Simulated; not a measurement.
## Molecular dynamics of Li3Ca2Si2O8

Input:

```yaml
crystal:
  lattice:
    - [5.100652, 0.0, 0.0]
    - [0.0, 5.100652, 0.0]
    - [0.0, 0.0, 6.710442]
  atoms:
    - { symbol: Li, position: [0.0, 0.5, 0.25] }
    - { symbol: Ca, position: [0.0, 0.0, 0.5] }
    - { symbol: Si, position: [0.0, 0.0, 0.0] }
    - { symbol: O, position: [0.6918385, 0.3081615, 0.6397635] }
    - { symbol: O, position: [0.3081615, 0.6918385, 0.6397635] }
    - { symbol: O, position: [0.3081615, 0.3081615, 0.3602365] }
    - { symbol: O, position: [0.1918385, 0.1918385, 0.8602365] }
    - { symbol: Li, position: [0.0, 0.5, 0.75] }
    - { symbol: Li, position: [0.5, 0.0, 0.75] }
    - { symbol: Ca, position: [0.5, 0.5, 0.0] }
    - { symbol: Si, position: [0.5, 0.5, 0.5] }
    - { symbol: O, position: [0.1918385, 0.8081615, 0.1397635] }
    - { symbol: O, position: [0.8081615, 0.1918385, 0.1397635] }
    - { symbol: O, position: [0.8081615, 0.8081615, 0.8602365] }
    - { symbol: O, position: [0.6918385, 0.6918385, 0.3602365] }
basis:
  ecutwfc: 420.0
kpoints:
  mp_grid: { grid: [2, 2, 1] }
hamiltonian:
  xc: pbe
scf:
  occupations: { method: fermi_dirac, width: 0.05 }
  lower_state_search: "off"
md:
  timestep: 1
  n_steps: 240
  ensemble: nve
  temperature: 1000.0
  initial_velocities: maxwell_boltzmann
  seed: 358453
```

Launched with:

```bash
$ dft run input.yaml --threads 1 --pin off --max-ram 3072MiB --backend cpu --events-out ev --progress --plain --runs-dir out
```

It starts from an unrelaxed structure (largest force component 0.86 eV/Å).

Output, in part (step lines):

```
md step     0: t =     0.00 fs  T =  1000.0 K  F+E_penalty+E_count = -10076.94401847 eV  E_kin = 1.809640 eV  conserved = -10075.13437848 eV  (9 SCF iters)
md step     1: t =     1.00 fs  T =  1001.3 K  F+E_penalty+E_count = -10076.94637921 eV  E_kin = 1.811964 eV  conserved = -10075.13441565 eV  (10 SCF iters)
md step     2: t =     2.00 fs  T =   991.4 K  F+E_penalty+E_count = -10076.92837947 eV  E_kin = 1.793993 eV  conserved = -10075.13438696 eV  (10 SCF iters)
md step     3: t =     3.00 fs  T =   970.6 K  F+E_penalty+E_count = -10076.89069117 eV  E_kin = 1.756410 eV  conserved = -10075.13428128 eV  (10 SCF iters)
md step     4: t =     4.00 fs  T =   940.0 K  F+E_penalty+E_count = -10076.83521490 eV  E_kin = 1.701123 eV  conserved = -10075.13409192 eV  (10 SCF iters)
md step     5: t =     5.00 fs  T =   901.5 K  F+E_penalty+E_count = -10076.76515940 eV  E_kin = 1.631337 eV  conserved = -10075.13382215 eV  (5 SCF iters)
md step     6: t =     6.00 fs  T =   857.3 K  F+E_penalty+E_count = -10076.68497132 eV  E_kin = 1.551482 eV  conserved = -10075.13348891 eV  (4 SCF iters)
md step     7: t =     7.00 fs  T =   810.6 K  F+E_penalty+E_count = -10076.60004624 eV  E_kin = 1.466921 eV  conserved = -10075.13312511 eV  (4 SCF iters)
[... lines left out ...]
md step   239: t =   239.00 fs  T =   535.4 K  F+E_penalty+E_count = -10076.10239738 eV  E_kin = 0.968913 eV  conserved = -10075.13348439 eV  (5 SCF iters)
md step   240: t =   240.00 fs  T =   515.0 K  F+E_penalty+E_count = -10076.06528788 eV  E_kin = 0.932031 eV  conserved = -10075.13325721 eV  (10 SCF iters)
```

The steps, from the saved trajectory:

```
time (fs)  T (K)  potential energy less start (eV)  conserved less start (meV/atom)
      0.0   1000                             0.000                             0.00
      8.0    764                             0.428                             0.11
     16.0    603                             0.719                             0.08
     24.0    562                             0.794                             0.10
     32.0    658                             0.621                             0.06
     40.0    658                             0.619                             0.05
     48.0    465                             0.970                             0.13
     56.0    533                             0.846                             0.05
     64.0    475                             0.951                             0.10
     72.0    506                             0.896                             0.07
     80.0    518                             0.873                             0.08
     88.0    547                             0.821                             0.10
     96.0    644                             0.645                             0.06
    104.0    585                             0.753                             0.10
    112.0    635                             0.662                             0.07
    120.0    600                             0.725                             0.09
    128.0    602                             0.722                             0.10
    136.0    717                             0.513                             0.06
    144.0    667                             0.605                             0.09
    152.0    604                             0.718                             0.07
    160.0    479                             0.944                             0.09
    168.0    516                             0.877                             0.10
    176.0    693                             0.556                             0.06
    184.0    730                             0.490                             0.09
    192.0    789                             0.382                             0.05
    200.0    663                             0.611                             0.09
    208.0    666                             0.605                             0.10
    216.0    773                             0.411                             0.02
    224.0    555                             0.808                             0.13
    232.0    581                             0.759                             0.06
    240.0    515                             0.879                             0.07
```

All steps were run. The conserved energy stayed within 0.15 meV per atom of its start (net change 0.075 meV per atom), so the integration is sound. A run of 0.24 ps of so small a system gives no equilibrium averages. Limits of this set-up: coarse k mesh, odd electron count without spin.

Mean squared displacements from the first frame to the last, about the centre of mass: Li 0.08 Å², Ca 0.03 Å², Si 0.03 Å², O 0.14 Å².

Last frame:

```xyz
15
Lattice="5.1007 0.0000 0.0000 0.0000 5.1007 0.0000 0.0000 0.0000 6.7104" Properties=species:S:1:pos:R:3
Li -0.054 2.523 1.981
Ca -0.008 -0.189 3.289
Si -0.053 -0.014 -0.177
O 3.689 1.572 4.218
O 1.794 3.538 4.539
O 1.341 1.749 2.718
O 1.237 0.885 5.949
Li 0.323 2.434 5.123
Li 2.547 0.105 4.990
Ca 2.494 2.669 0.092
Si 2.670 2.574 3.458
O 0.479 4.049 0.972
O 3.974 1.100 0.479
O 4.325 4.172 5.374
O 3.492 3.513 2.508
```

Time of the run: 6.8 min on 1 CPU thread of a shared host.
